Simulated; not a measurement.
MoPd: single point with PBE0

MoPd:

```xyz
2
Lattice="2.7939 0.0000 0.0000 -1.3969 2.4196 0.0000 0.0000 0.0000 4.5664" Properties=species:S:1:pos:R:3 pbc="T T T"
Pd    0.0000    1.6131    0.0000
Mo    1.3969    0.8065    2.2832
```

The cell comes from a database or a generator and needn't be the stable form of this composition.

* Program: an electronic-structure code
* Task: single point
* Functional: PBE0
* Potentials or basis: built-in PAW
* Cutoff: 420 eV (not typed: the program's choice for these potentials)
* k mesh: 6 × 6 × 3
* Occupations: fermi-dirac, width 0.05 eV
* Spin: no spin polarisation

* Pressure: -8.7 GPa
* Band gap on the k mesh: none (metal or under the smearing width)

Stress tensor (GPa, compression positive):
```
-10.99   0.00   0.00
  0.00 -10.99   0.00
  0.00   0.00  -4.09
```

Levels at points of the mesh, in eV from the Fermi level:
| k point | band 14 | band 15 | band 16 | band 17 | band 18 | band 19 |
| --- | --- | --- | --- | --- | --- | --- |
| (0.00, 0.00, 0.00) | -3.14 | -3.14 | -0.79 | -0.79 | 1.01 | 3.34 |
| (0.00, -0.50, 0.00) | -2.57 | -1.45 | -1.21 | 3.23 | 3.99 | 5.26 |


Caveat: the k mesh is coarse (spacing up to 0.46 Å⁻¹), so the values aren't converged, least of all with exact exchange; the PAW data sets come from PBE, with cores solved anew for the run's functional, which leaves a small shift of forces and pressure; the thresholds are loose for stress.

Cost: a run of the PBE0 single point behind this (2 atoms in its input) took 13 s of wall time on 2 threads of Arm Neoverse V1, with a peak memory of 0.75 GiB. The command was `dft run input.yaml --threads 2 --pin off --max-ram 5632MiB --backend cpu --events-out ev --progress --plain --runs-dir out`. The host was shared with other jobs. The program was a development build.
